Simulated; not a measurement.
# CH4O3Si: single points with varied inputs, part 2 of 2

Gaussian basis; the settings change from run to run. The steps go on from the part before.

## Step 7: RPA/def2-SVPD

This run has multiplicity 3, restricted open-shell orbitals, correlated electrons set to all.

in.yaml reads:

```yaml
crystal:
  periodic: [false, false, false]
  atoms:
    - {symbol: O, position_ang: [0.945203, -1.131083, 0.643707]}
    - {symbol: C, position_ang: [1.059045, 0.001614, 0.250573]}
    - {symbol: O, position_ang: [2.189858, 0.703331, 0.264894]}
    - {symbol: O, position_ang: [0.076974, 0.726537, -0.257611]}
    - {symbol: Si, position_ang: [-1.448055, -0.001526, -0.357682]}
    - {symbol: H, position_ang: [2.864378, 0.126176, 0.643544]}
    - {symbol: H, position_ang: [-1.388499, -1.184284, -1.242932]}
    - {symbol: H, position_ang: [-2.278434, 1.065948, -0.956040]}
    - {symbol: H, position_ang: [-1.932071, -0.353110, 0.994445]}
basis:
  gaussian: {orbitals: def2-SVPD}
magnetization: {spin_polarized: false, initial_magnetization: 2}
hamiltonian: {xc: {name: HF}}
correlation: {method: rpa, electrons: all}
```

On the command line:

```sh
$ dft run in.yaml --threads 2 --pin off --events-out ev --progress --plain --max-ram 4352MiB
```

The log of the run:

```text
Functional definition: HF
  name "HF"
  cite "Fock, Z. Phys. 61, 126 (1930) doi:10.1007/BF01340294"
  parent pbe
  exchange = exact_x
  correlation = 0
1412 factors; integrals over basis functions are off by at most 9.6e-4 eV
mean field evaluation 1: about -15047.1239 eV, gradient 4.9e1 eV
mean field evaluation 2: about -15047.1877 eV, gradient 4.9e1 eV
mean field evaluation 4: about -15050.8977 eV, gradient 2.6e1 eV
mean field evaluation 8: about -15053.1295 eV, gradient 5.0e-1 eV
mean field evaluation 16: about -15053.1502 eV, gradient 1.3e-1 eV
mean field evaluation 32: about -15047.6221 eV, gradient 3.4e1 eV
mean field evaluation 64: about -15051.8918 eV, gradient 5.9e0 eV
mean field evaluation 96: about -15055.6434 eV, gradient 4.0e-1 eV
mean field evaluation 128: about -15051.3016 eV, gradient 4.4e0 eV
mean field evaluation 160: about -15044.2001 eV, gradient 4.7e1 eV
mean field evaluation 192: about -15050.0541 eV, gradient 6.2e0 eV
mean field evaluation 224: about -15053.1370 eV, gradient 7.9e-1 eV
mean field evaluation 256: about -15053.2767 eV, gradient 9.6e-1 eV
mean field -15055.65395781 eV, -553.2850778607 hartree, gradient 4.1e-6 eV, S^2 2.000000; 16 other end points of the search recorded, 0 dependent functions left out
mean field evaluation 288: about -15053.4077 eV, gradient 1.5e-2 eV
mean field evaluation 320: about -15053.4530 eV, gradient 1.5e0 eV
mean field evaluation 352: about -15054.2965 eV, gradient 1.7e0 eV
mean field evaluation 384: about -15047.7077 eV, gradient 3.1e1 eV
mean field evaluation 416: about -15051.6424 eV, gradient 3.9e0 eV
mean field evaluation 448: about -15055.8945 eV, gradient 7.5e-2 eV
mean field evaluation 480: about -15055.8954 eV, gradient 1.6e-1 eV
reference -15055.65395781 eV, -553.2850778607 hartree; 25, 23 occupied and 120, 122 virtual orbitals, 1412 factors
Total energy: -15079.98289453 eV, -554.1791497943 hartree
```

It took 64 s on 2 threads of Arm Neoverse V1, shared host; peak memory 0.48 GiB.

## Step 8: wB97X-V/def2-mTZVP

Options: the search for lower states set to light.

Changes to in.yaml since step 7:

```diff
@@ -13,5 +13,5 @@
 basis:
-  gaussian: {orbitals: def2-SVPD}
-magnetization: {spin_polarized: false, initial_magnetization: 2}
-hamiltonian: {xc: {name: HF}}
-correlation: {method: rpa, electrons: all}
+  gaussian: {orbitals: def2-mTZVP}
+hamiltonian: {xc: {name: wB97X-V}}
+scf: {lower_state_search: light}
+output: {forces: true}
```

The command is unchanged.

The log of the run:

```text
Functional definition: wB97X-V
  name "wB97X-V"
  cite "Mardirossian & Head-Gordon, Phys. Chem. Chem. Phys. 16, 9904 (2014) doi:10.1039/C3CP54374A"
  cite "Becke, J. Chem. Phys. 107, 8554 (1997) doi:10.1063/1.475007"
  cite "Vydrov & Van Voorhis, J. Chem. Phys. 133, 244103 (2010) doi:10.1063/1.3521275"
  parameter omega = 0.3/bohr
  parameter cx = 0.167
  parameter cx1 = 0.603
  parameter cx2 = 1.194
  parameter css0 = 0.556
  parameter css1 = -0.257
  parameter cos0 = 1.219
  parameter cos1 = -1.850
  parameter b = 6.0
  parameter c = 0.01
  exchange = spin_sum(e_x_unif_sr(omega)*poly(b97_u_x, 1 - cx, cx1, cx2)) + cx*exact_x_sr(omega) + exact_x_lr(omega)
  correlation = spin_sum(e_c_pw_same_spin*poly(b97_u_same, css0, css1))
      + integral(e_c_pw_opposite_spin*poly(b97_u_opposite, cos0, cos1)) + vv10(b, c)
1039 factors; their error is unknown
349 factors; integrals over basis functions are off by at most 1.3e-5 eV
mean field evaluation 1: about -15115.3813 eV, gradient 6.2e1 eV
mean field evaluation 2: about -15115.3542 eV, gradient 6.5e1 eV
mean field evaluation 4: about -15121.3119 eV, gradient 3.4e0 eV
mean field evaluation 8: about -15121.3403 eV, gradient 6.8e-2 eV
mean field evaluation 16: about -15121.3888 eV, gradient 1.9e-5 eV
mean field -15121.38883296 eV, -555.7007899656 hartree, gradient 1.9e-5 eV, S^2 0.000000; 0 other end points of the search recorded, 0 dependent functions left out
the calculation of the forces begins
reference -15121.38883111 eV, -555.7007898978 hartree; 24, 24 occupied and 101, 101 virtual orbitals, 1039 factors
Total energy: -15121.38883111 eV, -555.7007898978 hartree
Atom 0 at     0.945203    -1.131083     0.643707 Å, force    -0.045808    -0.529657     0.185782 eV/Å
Atom 1 at     1.059045     0.001614     0.250573 Å, force     0.046045     0.169525    -0.051980 eV/Å
Atom 2 at     2.189858     0.703331     0.264894 Å, force     0.199362     0.287100    -0.057977 eV/Å
Atom 3 at     0.076974     0.726537    -0.257611 Å, force    -0.054987     0.272349    -0.114510 eV/Å
Atom 4 at    -1.448055    -0.001526    -0.357682 Å, force    -0.337133    -0.090990    -0.048290 eV/Å
Atom 5 at     2.864378     0.126176     0.643544 Å, force     0.177491    -0.108199     0.083180 eV/Å
Atom 6 at    -1.388499    -1.184284    -1.242932 Å, force    -0.001336     0.027850     0.019724 eV/Å
Atom 7 at    -2.278434     1.065948    -0.956040 Å, force     0.005475    -0.037057     0.015178 eV/Å
Atom 8 at    -1.932071    -0.353110     0.994445 Å, force     0.010890     0.009078    -0.031106 eV/Å
Dipole moment:     0.007339     0.065949    -0.022593 e Å
```

Wall time 8.5 s (2 threads of Arm Neoverse V1, shared host).

Largest force 0.563 eV/Å, dipole 0.34 D.

## Step 9: PBE0-DH/def2-mTZVP

Options: atoms shaken by 0.15 Å.

in.yaml reads:

```yaml
crystal:
  periodic: [false, false, false]
  atoms:
    - {symbol: O, position_ang: [1.035338, -1.141268, 0.724274]}
    - {symbol: C, position_ang: [1.080317, 0.095743, 0.206129]}
    - {symbol: O, position_ang: [2.190719, 0.680436, -0.035291]}
    - {symbol: O, position_ang: [0.159578, 0.608076, -0.312158]}
    - {symbol: Si, position_ang: [-1.678009, -0.065116, -0.387574]}
    - {symbol: H, position_ang: [2.759616, -0.002160, 0.477526]}
    - {symbol: H, position_ang: [-1.370276, -1.192372, -1.268487]}
    - {symbol: H, position_ang: [-2.376709, 0.971265, -1.079101]}
    - {symbol: H, position_ang: [-1.943794, -0.333720, 0.765105]}
basis:
  gaussian: {orbitals: def2-mTZVP}
hamiltonian: {xc: {name: PBE0-DH}}
```

Same command.

The log of the run:

```text
Functional definition: PBE0-DH
  name "PBE0-DH"
  cite "Brémond & Adamo, J. Chem. Phys. 135, 024106 (2011) doi:10.1063/1.3604569"
  cite "Perdew, Burke & Ernzerhof, Phys. Rev. Lett. 77, 3865 (1996) doi:10.1103/PhysRevLett.77.3865"
  parameter a = 1/2
  parameter c = 1/8
  exchange = (1 - a)*pbe_x + a*exact_x
  correlation = (1 - c)*pbe_c + c*(mp2_os + mp2_ss)
1134 factors; integrals over basis functions are off by at most 9.5e-4 eV
mean field evaluation 1: about -15100.4795 eV, gradient 5.9e1 eV
mean field evaluation 2: about -15100.5136 eV, gradient 5.9e1 eV
mean field evaluation 4: about -15105.8926 eV, gradient 1.0e1 eV
mean field evaluation 8: about -15106.0690 eV, gradient 5.5e-1 eV
mean field evaluation 16: about -15106.0696 eV, gradient 3.7e-5 eV
mean field -15106.06957544 eV, -555.1378176356 hartree, gradient 7.7e-6 eV, S^2 0.000000; 0 other end points of the search recorded, 0 dependent functions left out
9 core orbitals not correlated: weight in the atoms' cores, before any rotation towards them, 1.000 or more for the frozen orbitals, at most 0.000 for the correlated occupied ones
reference -15106.06959516 eV, -555.1378183603 hartree; 15, 15 occupied and 101, 101 virtual orbitals, 1134 factors
second order -27.29836190 eV of doubles, -0.00000000 eV of singles
Total energy: -15109.48189039 eV, -555.2632178973 hartree
```

Wall time 3.4 s (2 threads of Arm Neoverse V1, shared host).

## Step 10: PBE-QIDH/ANO-RCC-VTZP

This run has charge -1, multiplicity 2, atoms shaken by 0.03 Å, a grid of angular degree 11.

in.yaml reads:

```yaml
crystal:
  periodic: [false, false, false]
  atoms:
    - {symbol: O, position_ang: [0.950033, -1.079689, 0.640601]}
    - {symbol: C, position_ang: [1.073640, 0.024338, 0.269412]}
    - {symbol: O, position_ang: [2.191483, 0.741712, 0.249243]}
    - {symbol: O, position_ang: [0.107863, 0.718955, -0.258712]}
    - {symbol: Si, position_ang: [-1.417359, -0.014249, -0.362864]}
    - {symbol: H, position_ang: [2.840123, 0.151859, 0.718639]}
    - {symbol: H, position_ang: [-1.413747, -1.190191, -1.261250]}
    - {symbol: H, position_ang: [-2.303649, 1.029986, -0.984607]}
    - {symbol: H, position_ang: [-1.978017, -0.405411, 0.929067]}
basis:
  gaussian: {orbitals: ANO-RCC-VTZP, final_grid: {core_spheres: 5, valence_spheres: 4, degree: 11}}
total_charge: -1
magnetization: {spin_polarized: true, initial_magnetization: 1}
hamiltonian: {xc: {name: PBE-QIDH}}
```

The command is unchanged.

The log of the run:

```text
Functional definition: PBE-QIDH
  name "PBE-QIDH"
  cite "Brémond, Sancho-García, Pérez-Jiménez & Adamo, J. Chem. Phys. 141, 031101 (2014) doi:10.1063/1.4890314"
  cite "Perdew, Burke & Ernzerhof, Phys. Rev. Lett. 77, 3865 (1996) doi:10.1103/PhysRevLett.77.3865"
  parameter a = 3^(-1/3)
  parameter c = 1/3
  exchange = (1 - a)*pbe_x + a*exact_x
  correlation = (1 - c)*pbe_c + c*(mp2_os + mp2_ss)
1232 factors; integrals over basis functions are off by at most 8.7e-4 eV
mean field evaluation 1: about -15117.9148 eV, gradient 2.8e1 eV
mean field evaluation 2: about -15118.0757 eV, gradient 2.8e1 eV
mean field evaluation 4: about -15121.5315 eV, gradient 3.3e0 eV
mean field evaluation 8: about -15121.6837 eV, gradient 7.6e-1 eV
mean field evaluation 16: about -15121.8680 eV, gradient 1.9e-1 eV
mean field evaluation 32: about -15121.8881 eV, gradient 1.8e-3 eV
mean field -15121.88805965 eV, -555.7191362081 hartree, gradient 4.4e-6 eV, S^2 0.750236; 5 other end points of the search recorded, 0 dependent functions left out
9 core orbitals not correlated: weight in the atoms' cores, before any rotation towards them, 1.000 or more for the frozen orbitals, at most 0.000 for the correlated occupied ones
reference -15121.88808313 eV, -555.7191370710 hartree; 16, 15 occupied and 185, 186 virtual orbitals, 1232 factors
second order -30.26597293 eV of doubles, -0.00000000 eV of singles
Total energy: -15131.97674077 eV, -556.0898884011 hartree
Relativity: scalar
```

It took 29 s on 2 threads of Arm Neoverse V1, shared host; peak memory 0.73 GiB.

⟨S²⟩ 0.750.

## Step 11: The runs in one table

```csv
level,charge,multiplicity,geometry,functions,energy (eV),time
wB97X-V/ANO-RCC-VTZP,0,1,relaxed,210,-15143.839,29 s
PBEsol/def2-mTZVP,0,1,relaxed,125,-15073.986,1.7 s
BLYP/STO-3G,0,1,"relaxed, point charge",33,-14927.564,0.35 s
wB97X-V/STO-3G,0,3,relaxed,33,-14922.470,12 s
r2SCAN50/aug-cc-pVDZ,0,1,relaxed,155,-15116.690,6.5 s
RPA/def2-SVPD,0,3,relaxed,145,-15079.983,64 s
wB97X-V/def2-mTZVP,0,1,relaxed,125,-15121.389,8.5 s
PBE0-DH/def2-mTZVP,0,1,shaken,125,-15109.482,3.4 s
PBE-QIDH/ANO-RCC-VTZP,-1,2,shaken,210,-15131.977,29 s
```

## Step 12: What came out

This closing draws on all 2 parts.

```
                                         quantity                value
                                             runs                    9
                                         quickest  BLYP/STO-3G, 0.35 s
                                          slowest  RPA/def2-SVPD, 64 s
spread of total energies, same state and geometry              69.9 eV
                  dipole, same state and geometry       0.34 to 0.38 D
```

**Reading.** RPA/def2-SVPD took 181 times as long as BLYP/STO-3G. The jobs differ in tasks and options as well as level. Total energies at one charge and spin differ by 70 eV between levels, so only differences within one level mean anything. Some of these runs are scalar-relativistic and others not, which shifts the totals of all-electron atoms past neon by eV; core potentials, where a basis has them, take the core out of the total altogether. At the PBE0-D4/def2-TZVP geometry and in the same state, runs without warnings or point charges leave forces up to 0.56 eV/Å (wB97X-V/def2-mTZVP).
